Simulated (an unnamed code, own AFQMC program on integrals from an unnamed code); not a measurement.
# WCl (quartet): AFQMC on the coupled-cluster ladder at distance W1–Cl2 = 2.233 Å, def2-SVP

How near does AFQMC come to the top of the ladder for WCl (quartet)?

Computed with the unnamed code, Gaussian basis, and an in-house AFQMC program on its integrals; all values are calculated. Level: def2-SVP, frozen cores.

Plan: PBE (unrestricted); r2SCAN (unrestricted); PBE0 (unrestricted); B3LYP (unrestricted); wB97M-V (unrestricted); B2PLYP (unrestricted); CCSD(T) on ROHF; CCSDT(Q) on ROHF; Phaseless AFQMC, CISD trial on ROHF; Phaseless AFQMC, single-determinant trial on ROHF; Free-projection AFQMC, CISD trial on ROHF; CCSD(T) on UHF; CCSDT(Q) on UHF; Phaseless AFQMC, CISD trial on UHF; Phaseless AFQMC, single-determinant trial on UHF; Free-projection AFQMC, CISD trial on UHF.

8 further runs of the same task are left out: 2 for a known fault of the program, 6 that didn't finish. Runs told in other sessions of the task aren't counted.

## 1. The geometry

The geometry derives from a PBE0/def2-TZVP stationary point (not a proven minimum). One bond is set to the value named and the two fragments are kept rigid. No spin-orbit coupling is included. Elements past krypton take def2 core potentials.

2 atoms, charge 0, spin multiplicity 4.

Atoms are counted from 1 here; the program's logs count them from 0.

Bond lengths: W1–Cl2 2.233 Å.

Coordinates:

```xyz
2

W     0.00000    0.00000    0.00000
Cl    0.00000    0.00000    2.23300
```

## 2. PBE (unrestricted)

in.yaml

```yaml
crystal:
  periodic: [false, false, false]
  atoms:
    - {symbol: W, position_ang: [0.000000, 0.000000, 0.000000]}
    - {symbol: Cl, position_ang: [0.000000, 0.000000, 2.233000]}
basis:
  gaussian: {orbitals: def2-SVP}
magnetization: {spin_polarized: true, initial_magnetization: 3}
hamiltonian: {xc: {name: PBE}}
output: {orbitals: {seedname: orbitals}}
```

Launch:

```console
$ dft run in.yaml --threads 1 --pin off --events-out ev --progress --plain --max-ram 1382MiB
```

What it wrote:

```text
Functional definition: PBE
  name "PBE"
  cite "Perdew, Burke & Ernzerhof, Phys. Rev. Lett. 77, 3865 (1996) doi:10.1103/PhysRevLett.77.3865"
  parent pbe
  parameter kappa = 0.804
  parameter beta = 0.06672455060314922
  exchange = pbe_x(kappa = kappa, mu = beta*pi^2/3)
  correlation = pbe_c(beta = beta)
502 factors; their error is unknown
mean field evaluation 1: about -14335.8951 eV, gradient 1.3e1 eV
mean field evaluation 2: about -14329.7810 eV, gradient 3.1e1 eV
mean field evaluation 4: about -14337.1344 eV, gradient 3.6e0 eV
mean field evaluation 8: about -14337.1877 eV, gradient 1.4e-1 eV
mean field evaluation 16: about -14337.1879 eV, gradient 7.3e-4 eV
mean field evaluation 32: about -14337.2228 eV, gradient 4.0e-1 eV
mean field evaluation 64: about -14336.9571 eV, gradient 8.2e-6 eV
mean field evaluation 96: about -14337.1713 eV, gradient 1.3e0 eV
mean field evaluation 128: about -14335.8490 eV, gradient 5.6e0 eV
mean field evaluation 160: about -14336.4808 eV, gradient 2.1e0 eV
mean field -14337.33885190 eV, -526.8874846099 hartree, gradient 1.2e-5 eV, S^2 4.343724; 16 other end points of the search recorded, 0 dependent functions left out
reference -14337.33888512 eV, -526.8874858309 hartree; 17, 14 occupied and 33, 36 virtual orbitals, 502 factors
Total energy: -14337.33888512 eV, -526.8874858309 hartree
```

Run time: 8 s. Hardware: 1 thread of Intel Xeon 6975P-C (Granite Rapids), shared host.

From the report: ⟨S²⟩ of the determinant 4.344 (pure quartet: 3.75). The determinant of PBE (⟨S²⟩ 4.34) is far from a pure spin state, so its energy mixes those of several spin states; that is harmless only where they are near-degenerate.

## 3. r2SCAN (unrestricted)

Changes to in.yaml since step 2:

```diff
@@ -8,3 +8,2 @@
 magnetization: {spin_polarized: true, initial_magnetization: 3}
-hamiltonian: {xc: {name: PBE}}
-output: {orbitals: {seedname: orbitals}}
+hamiltonian: {xc: {name: r2SCAN}}
```

Same command.

What it wrote (excerpt; [...] marks lines left out):

```text
Functional definition: r2SCAN
  name "r2SCAN"
  cite "Furness, Kaplan, Ning, Perdew & Sun, J. Phys. Chem. Lett. 11, 8208 (2020) doi:10.1021/acs.jpclett.0c02405"
  cite "Furness, Kaplan, Ning, Perdew & Sun, J. Phys. Chem. Lett. 11, 9248 (2020) doi:10.1021/acs.jpclett.0c03077"
  parent r2scan
[...]
502 factors; their error is unknown
[...]
mean field -14341.84288032 eV, -527.0530046015 hartree, gradient 1.5e-5 eV, S^2 4.538520; 19 other end points of the search recorded, 0 dependent functions left out
reference -14341.84290044 eV, -527.0530053410 hartree; 17, 14 occupied and 33, 36 virtual orbitals, 502 factors
Total energy: -14341.84290044 eV, -527.0530053410 hartree
```

Run time: 20 s. Hardware: 1 thread of Intel Xeon 6975P-C (Granite Rapids), shared host.

From the report: ⟨S²⟩ of the determinant 4.539 (pure quartet: 3.75). The determinant of r2SCAN (⟨S²⟩ 4.54) is far from a pure spin state, so its energy mixes those of several spin states; that is harmless only where they are near-degenerate.

## 4. PBE0 (unrestricted)

Changes to in.yaml since step 3:

```diff
@@ -8,2 +8,3 @@
 magnetization: {spin_polarized: true, initial_magnetization: 3}
-hamiltonian: {xc: {name: r2SCAN}}
+hamiltonian: {xc: {name: PBE0}}
+output: {orbitals: {seedname: orbitals}}
```

Same command.

What it wrote (excerpt; [...] marks lines left out):

```text
Functional definition: PBE0
  name "PBE0"
  cite "Adamo & Barone, J. Chem. Phys. 110, 6158 (1999) doi:10.1063/1.478522"
  cite "Perdew, Burke & Ernzerhof, Phys. Rev. Lett. 77, 3865 (1996) doi:10.1103/PhysRevLett.77.3865"
  parent pbe
[...]
475 factors; integrals over basis functions are off by at most 1.2e-3 eV
[...]
mean field -14337.13109854 eV, -526.8798498149 hartree, gradient 1.9e-5 eV, S^2 4.420609; 11 other end points of the search recorded, 0 dependent functions left out
reference -14337.13112360 eV, -526.8798507357 hartree; 17, 14 occupied and 33, 36 virtual orbitals, 475 factors
Total energy: -14337.13112360 eV, -526.8798507357 hartree
```

Run time: 4 s. Hardware: 1 thread of Intel Xeon 6975P-C (Granite Rapids), shared host.

From the report: ⟨S²⟩ of the determinant 4.421 (pure quartet: 3.75). The determinant of PBE0 (⟨S²⟩ 4.42) is far from a pure spin state, so its energy mixes those of several spin states; that is harmless only where they are near-degenerate.

## 5. B3LYP (unrestricted)

Changes to in.yaml since step 4:

```diff
@@ -8,3 +8,2 @@
 magnetization: {spin_polarized: true, initial_magnetization: 3}
-hamiltonian: {xc: {name: PBE0}}
-output: {orbitals: {seedname: orbitals}}
+hamiltonian: {xc: {name: B3LYP}}
```

Same command.

What it wrote (excerpt; [...] marks lines left out):

```text
Functional definition: B3LYP
  name "B3LYP"
  cite "Stephens, Devlin, Chabalowski & Frisch, J. Phys. Chem. 98, 11623 (1994) doi:10.1021/j100096a001"
  cite "Becke, Phys. Rev. A 38, 3098 (1988) doi:10.1103/PhysRevA.38.3098"
  cite "Lee, Yang & Parr, Phys. Rev. B 37, 785 (1988) doi:10.1103/PhysRevB.37.785"
  cite "Vosko, Wilk & Nusair, Can. J. Phys. 58, 1200 (1980) doi:10.1139/p80-159"
[...]
475 factors; integrals over basis functions are off by at most 1.2e-3 eV
[...]
mean field -14342.54235898 eV, -527.0787099682 hartree, gradient 6.8e-6 eV, S^2 4.211145; 12 other end points of the search recorded, 0 dependent functions left out
reference -14342.54253654 eV, -527.0787164934 hartree; 17, 14 occupied and 33, 36 virtual orbitals, 475 factors
Total energy: -14342.54253654 eV, -527.0787164934 hartree
```

It took 4.8 s on 1 thread of Intel Xeon 6975P-C (Granite Rapids), shared host.

From the report: ⟨S²⟩ of the determinant 4.211 (pure quartet: 3.75).

## 6. wB97M-V (unrestricted)

Changes to in.yaml since step 5:

```diff
@@ -8,2 +8,3 @@
 magnetization: {spin_polarized: true, initial_magnetization: 3}
-hamiltonian: {xc: {name: B3LYP}}
+hamiltonian: {xc: {name: wB97M-V}}
+output: {orbitals: {seedname: orbitals}}
```

The command is unchanged.

What it wrote (excerpt; [...] marks lines left out):

```text
Functional definition: wB97M-V
  name "wB97M-V"
  cite "Mardirossian & Head-Gordon, J. Chem. Phys. 144, 214110 (2016) doi:10.1063/1.4952647"
  cite "Becke, J. Chem. Phys. 107, 8554 (1997) doi:10.1063/1.475007"
  cite "Vydrov & Van Voorhis, J. Chem. Phys. 133, 244103 (2010) doi:10.1063/1.3521275"
  # Of w^i u^j: cxij and so on, Table III.
[...]
  gx(w, u) = 1 - cx + cx01*u + cx10*w
  gss(w, u) = css00 + css04*u^4 + css10*w + css20*w^2 + css43*w^4*u^3
  gos(w, u) = cos00 + cos10*w + (cos20 + cos21*u)*w^2 + (cos60 + cos61*u)*w^6
[...]
      + integral(e_c_pw_mod_opposite_spin*gos(b97_w_opposite, b97_u_opposite)) + vv10(b, c)
475 factors; integrals over basis functions are off by at most 1.2e-3 eV
107 factors; integrals over basis functions are off by at most 8.8e-4 eV
[...]
mean field -14338.48050059 eV, -526.9294394255 hartree, gradient 7.8e-6 eV, S^2 4.087123; 11 other end points of the search recorded, 0 dependent functions left out
reference -14338.48053783 eV, -526.9294407940 hartree; 17, 14 occupied and 33, 36 virtual orbitals, 475 factors
Total energy: -14338.48053783 eV, -526.9294407940 hartree
```

Run time: 26 s. Hardware: 1 thread of Intel Xeon 6975P-C (Granite Rapids), shared host; peak memory 0.28 GiB.

From the report: ⟨S²⟩ of the determinant 4.087 (pure quartet: 3.75).

## 7. B2PLYP (unrestricted)

Changes to in.yaml since step 6:

```diff
@@ -8,3 +8,3 @@
 magnetization: {spin_polarized: true, initial_magnetization: 3}
-hamiltonian: {xc: {name: wB97M-V}}
-output: {orbitals: {seedname: orbitals}}
+hamiltonian: {xc: {name: B2PLYP}}
+correlation: {electrons: outside_noble_gas}
```

Launched as before.

What it wrote (excerpt; [...] marks lines left out):

```text
Functional definition: B2PLYP
  name "B2PLYP"
  cite "Grimme, J. Chem. Phys. 124, 034108 (2006) doi:10.1063/1.2148954"
  cite "Becke, Phys. Rev. A 38, 3098 (1988) doi:10.1103/PhysRevA.38.3098"
  cite "Lee, Yang & Parr, Phys. Rev. B 37, 785 (1988) doi:10.1103/PhysRevB.37.785"
[...]
475 factors; integrals over basis functions are off by at most 1.2e-3 eV
[...]
mean field -14329.81088194 eV, -526.6108368164 hartree, gradient 2.8e-6 eV, S^2 4.359566; 12 other end points of the search recorded, 0 dependent functions left out
9 core orbitals not correlated: weight in the atoms' cores, before any rotation towards them, 0.998 or more for the frozen orbitals, at most 0.001 for the correlated occupied ones
reference -14329.81099393 eV, -526.6108409320 hartree; 8, 5 occupied and 33, 36 virtual orbitals, 475 factors
second order -7.48667988 eV of doubles, -0.00000000 eV of singles
Total energy: -14331.83239749 eV, -526.6851261430 hartree
```

It took 6.5 s on 1 thread of Intel Xeon 6975P-C (Granite Rapids), shared host.

From the report: ⟨S²⟩ of the determinant 4.360 (pure quartet: 3.75). The determinant of B2PLYP (⟨S²⟩ 4.36) is far from a pure spin state, so its energy mixes those of several spin states; that is harmless only where they are near-degenerate.

## 8. CCSD(T) on ROHF

in.yaml

```yaml
crystal:
  periodic: [false, false, false]
  atoms:
    - {symbol: W, position_ang: [0.000000, 0.000000, 0.000000]}
    - {symbol: Cl, position_ang: [0.000000, 0.000000, 2.233000]}
basis:
  gaussian: {orbitals: def2-SVP}
magnetization: {spin_polarized: false, initial_magnetization: 3}
correlation: {method: ccsd_t, electrons: outside_noble_gas, hamiltonian_folder: ham}
```

The command is unchanged.

What it wrote (excerpt; [...] marks lines left out):

```text
Functional definition: HF
  name "HF"
  cite "Fock, Z. Phys. 61, 126 (1930) doi:10.1007/BF01340294"
  parent pbe
[...]
475 factors; integrals over basis functions are off by at most 1.2e-3 eV
[...]
mean field -14304.75487301 eV, -525.6900454719 hartree, gradient 1.9e-6 eV, S^2 3.750000; 28 other end points of the search recorded, 0 dependent functions left out
[...]
determinant -14304.75487301 eV, -525.6900454719 hartree, with singles and doubles -14311.68116000 eV, -525.9445818240 hartree
determinant -14304.74082962 eV, -525.6895293869 hartree, with singles and doubles -14311.47997471 eV, -525.9371884011 hartree
determinant -14303.81985514 eV, -525.6556841990 hartree, with singles and doubles -14310.25797167 eV, -525.8922806175 hartree
determinant -14303.74547550 eV, -525.6529507979 hartree, with singles and doubles -14310.35529498 eV, -525.8958571834 hartree
[...]
determinant -14301.97355607 eV, -525.5878339596 hartree, with singles and doubles -14308.48611987 eV, -525.8271662649 hartree
determinant -14304.75487301 eV, -525.6900454719 hartree, with singles and doubles -14311.69780889 eV, -525.9451936596 hartree
determinant -14304.74082962 eV, -525.6895293869 hartree, with singles and doubles -14311.49175514 eV, -525.9376213240 hartree
[...]
unrestricted determinant -14305.36452701 eV, -525.7124498433 hartree, S^2 4.5233
9 core orbitals not correlated: weight in the atoms' cores, before any rotation towards them, 0.997 or more for the frozen orbitals, at most 0.002 for the correlated occupied ones
reference -14304.75487301 eV, -525.6900454719 hartree; 8, 5 occupied and 33, 36 virtual orbitals, 475 factors
second order -6.16866794 eV of doubles, -0.05816006 eV of singles
cycle   1  -6.94293319 eV  change    2.7e-6 eV  update   5.2e-6
perturbative correction -0.25993447 eV, -0.0095524155 hartree
Total energy: -14311.95774066 eV, -525.9547459760 hartree
```

Wall time 13 s (1 thread of Intel Xeon 6975P-C (Granite Rapids), shared host).

From the report: correlation -7.2029 eV; T1 0.055; largest double amplitude 0.09.

This run also writes the integrals to the folder ham.

## 9. CCSDT(Q) on ROHF

Changes to in.yaml since step 8:

```diff
@@ -8,2 +8,2 @@
 magnetization: {spin_polarized: false, initial_magnetization: 3}
-correlation: {method: ccsd_t, electrons: outside_noble_gas, hamiltonian_folder: ham}
+correlation: {method: ccsdt_q, electrons: outside_noble_gas}
```

Same command.

What it wrote (excerpt; [...] marks lines left out):

```text
Functional definition: HF
  name "HF"
  cite "Fock, Z. Phys. 61, 126 (1930) doi:10.1007/BF01340294"
  parent pbe
[...]
856 factors; integrals over basis functions are off by at most 1.9e-7 eV
[...]
mean field -14304.75495828 eV, -525.6900486058 hartree, gradient 1.9e-6 eV, S^2 3.750000; 28 other end points of the search recorded, 0 dependent functions left out
[...]
determinant -14304.75495828 eV, -525.6900486058 hartree, with singles and doubles -14311.68124067 eV, -525.9445847888 hartree
determinant -14304.74090744 eV, -525.6895322466 hartree, with singles and doubles -14311.48004937 eV, -525.9371911448 hartree
determinant -14303.81995469 eV, -525.6556878576 hartree, with singles and doubles -14310.25807728 eV, -525.8922844987 hartree
determinant -14303.74556643 eV, -525.6529541395 hartree, with singles and doubles -14310.35539066 eV, -525.8958606995 hartree
[...]
determinant -14301.97364117 eV, -525.5878370870 hartree, with singles and doubles -14308.48621179 eV, -525.8271696428 hartree
determinant -14304.75495828 eV, -525.6900486058 hartree, with singles and doubles -14311.69788964 eV, -525.9451966271 hartree
determinant -14304.74090744 eV, -525.6895322466 hartree, with singles and doubles -14311.49183052 eV, -525.9376240940 hartree
unrestricted determinant -14305.36461734 eV, -525.7124531629 hartree, S^2 4.5234
9 core orbitals not correlated: weight in the atoms' cores, before any rotation towards them, 0.997 or more for the frozen orbitals, at most 0.002 for the correlated occupied ones
reference -14304.75495828 eV, -525.6900486058 hartree; 8, 5 occupied and 33, 36 virtual orbitals, 856 factors
second order -6.16868900 eV of doubles, -0.05815931 eV of singles
cycle   1  -6.56363347 eV  change   -3.3e-1 eV  update   1.1e-1
[...]
cycle  48  -7.25783796 eV  change   -3.9e-7 eV  update   1.1e-6
perturbative correction -0.02045352 eV, -0.0007516530 hartree
Total energy: -14312.03324976 eV, -525.9575208842 hartree
```

Run time: 57 s. Hardware: 1 thread of Intel Xeon 6975P-C (Granite Rapids), shared host; peak memory 0.69 GiB.

From the report: correlation -7.2783 eV; T1 0.052; largest double amplitude 0.13.

## 10. Phaseless AFQMC, CISD trial on ROHF

It reads the integrals that the CCSD(T) run on this determinant wrote.

Launch:

```console
$ afqmc ham --method phaseless --trial cisd --walkers 60 --populations 1 --least-time 40 --time-step 0.005 --steps-per-block 50 --equilibration-blocks 40 --max-blocks 300 --target-error 0.00043 --factor-cut 1e-05 --start spin_pure --seed 8550 --release-times 0.24,0.6,1.2,1.8,2.6 --release-step 0.04 --release-every 4 --taylor-order 6
```

What it wrote:

```text
orbitals 41  electrons 8 5  factors 328 of 475
reference energy -525.69004547 Eh
CCSD correlation -0.25514772 Eh in 23 cycles, weight of the determinant in the CISD state 0.8015
energy of the start -525.945197 Eh
 block  time / (1/Eh)  mean weight  energy / Eh
     1     0.250  0.9971  -525.941088
     2     0.500  0.9994  -525.941870
     3     0.750  1.0017  -525.946270
     4     1.000  0.9992  -525.948105
     5     1.250  0.9996  -525.951589
     6     1.500  0.9978  -525.960990
     7     1.750  1.0001  -525.954602
     8     2.000  0.9983  -525.958266
     9     2.250  1.0021  -525.955386
    10     2.500  1.0018  -525.951625
    17     4.250  1.0004  -525.952195
    25     6.250  1.0007  -525.948308
    33     8.250  1.0013  -525.959550
    41    10.250  0.9958  -525.955623
    49    12.250  1.0021  -525.948549
    57    14.250  0.9986  -525.949676
    65    16.250  1.0000  -525.951614
    73    18.250  1.0013  -525.957984
    81    20.250  0.9987  -525.951401
    89    22.250  1.0001  -525.956430
    97    24.250  1.0009  -525.954432
   105    26.250  0.9973  -525.945095
   113    28.250  0.9996  -525.958230
   121    30.250  1.0003  -525.953418
   129    32.250  0.9990  -525.954686
   137    34.250  0.9964  -525.949707
   145    36.250  0.9998  -525.947530
   153    38.250  1.0010  -525.962677
   161    40.250  1.0028  -525.952220
   169    42.250  1.0010  -525.962597
   177    44.250  1.0039  -525.960239
   185    46.250  1.0034  -525.961965
   193    48.250  1.0009  -525.955495
   201    50.250  0.9999  -525.949470
   209    52.250  0.9985  -525.949804
   217    54.250  0.9995  -525.957056
   225    56.250  1.0012  -525.954662
   233    58.250  0.9975  -525.971577
   241    60.250  1.0007  -525.954838
   249    62.250  0.9983  -525.955580
   257    64.250  1.0012  -525.964811
   265    66.250  1.0012  -525.953341
   273    68.250  1.0001  -525.963310
   281    70.250  0.9983  -525.943933
   289    72.250  0.9981  -525.962822
   297    74.250  0.9981  -525.954654
   305    76.250  0.9987  -525.947165
   313    78.250  1.0027  -525.946684
   321    80.250  1.0026  -525.991274
   329    82.250  1.0023  -525.949544
   337    84.250  0.9967  -525.952149
blocks merged  error / Eh  count
     1  0.000432  300
     2  0.000523  150
     4  0.000631  75
     8  0.000739  37
    16  0.000768  18
    32  0.000316  9
released: time / (1/Eh)  energy / Eh  error  mean overlap
  0.24  -525.954478  0.000784  1.0016
  0.60  -525.955667  0.000865  0.9939
  1.20  -525.955838  0.001026  0.9810
  1.80  -525.956684  0.001347  0.9794
  2.60  -525.959355  0.001583  0.9693
energy -525.955035 +/- 0.000768 Eh
```

Energy -14311.9656 ± 0.0209 eV. Caveats: constraint bias not in the error; error above the target.

## 11. Phaseless AFQMC, single-determinant trial on ROHF

It reads the integrals that the CCSD(T) run on this determinant wrote.

Launch:

```console
$ afqmc ham --method phaseless --trial hf --walkers 120 --populations 1 --least-time 40 --time-step 0.005 --steps-per-block 20 --equilibration-blocks 160 --max-blocks 600 --target-error 0.00129 --factor-cut 1e-05 --start spin_pure --seed 9010 --taylor-order 6
```

What it wrote:

```text
orbitals 41  electrons 8 5  factors 328 of 475
reference energy -525.69004547 Eh
CCSD correlation -0.25514772 Eh in 23 cycles, weight of the determinant in the CISD state 0.8015
energy of the start -525.690056 Eh
 block  time / (1/Eh)  mean weight  energy / Eh
     1     0.100  1.0020  -525.738490
     2     0.200  1.0007  -525.784099
     3     0.300  1.0014  -525.813117
     4     0.400  1.0025  -525.821292
     5     0.500  1.0005  -525.848894
     6     0.600  1.0029  -525.866876
     7     0.700  1.0004  -525.878324
     8     0.800  1.0012  -525.888025
     9     0.900  1.0026  -525.914740
    10     1.000  1.0000  -525.904532
    20     2.000  1.0005  -525.934749
    39     3.900  0.9996  -525.948730
    58     5.800  1.0007  -525.948343
    77     7.700  0.9999  -525.928097
    96     9.600  1.0006  -525.974534
   115    11.500  1.0017  -525.939621
   134    13.400  0.9980  -525.958868
   153    15.300  1.0011  -525.956750
   172    17.200  0.9990  -525.939741
   191    19.100  1.0013  -525.971700
   210    21.000  1.0005  -525.938910
   229    22.900  0.9976  -525.923548
   248    24.800  0.9985  -525.930369
   267    26.700  0.9994  -525.963271
   286    28.600  1.0006  -525.946683
   305    30.500  1.0009  -525.960121
   324    32.400  1.0005  -525.937277
   343    34.300  1.0000  -526.001091
   362    36.200  0.9993  -525.951606
   381    38.100  0.9971  -525.936515
   400    40.000  1.0007  -525.944788
   419    41.900  0.9999  -525.946741
   438    43.800  1.0009  -525.945451
   457    45.700  1.0000  -525.945757
   476    47.600  0.9990  -525.984558
   495    49.500  1.0003  -525.939621
   514    51.400  0.9983  -525.935464
   533    53.300  0.9997  -525.918143
   552    55.200  0.9997  -525.958527
   571    57.100  1.0001  -525.911156
   590    59.000  0.9990  -525.953405
   609    60.900  0.9997  -525.953602
   628    62.800  1.0012  -525.962263
   647    64.700  1.0025  -525.940508
   666    66.600  1.0016  -525.953452
   685    68.500  0.9991  -525.961461
   704    70.400  0.9997  -525.935257
   723    72.300  1.0010  -525.950928
   742    74.200  1.0010  -525.962233
blocks merged  error / Eh  count
     1  0.000804  600
     2  0.001083  300
     4  0.001456  150
     8  0.001911  75
    16  0.002357  37
    32  0.002777  18
    64  0.002991  9
energy -525.948008 +/- 0.002777 Eh
```

Energy -14311.7744 ± 0.0756 eV. Caveats: constraint bias not in the error; error above the target.

(Part 1 of 2 ends here.)
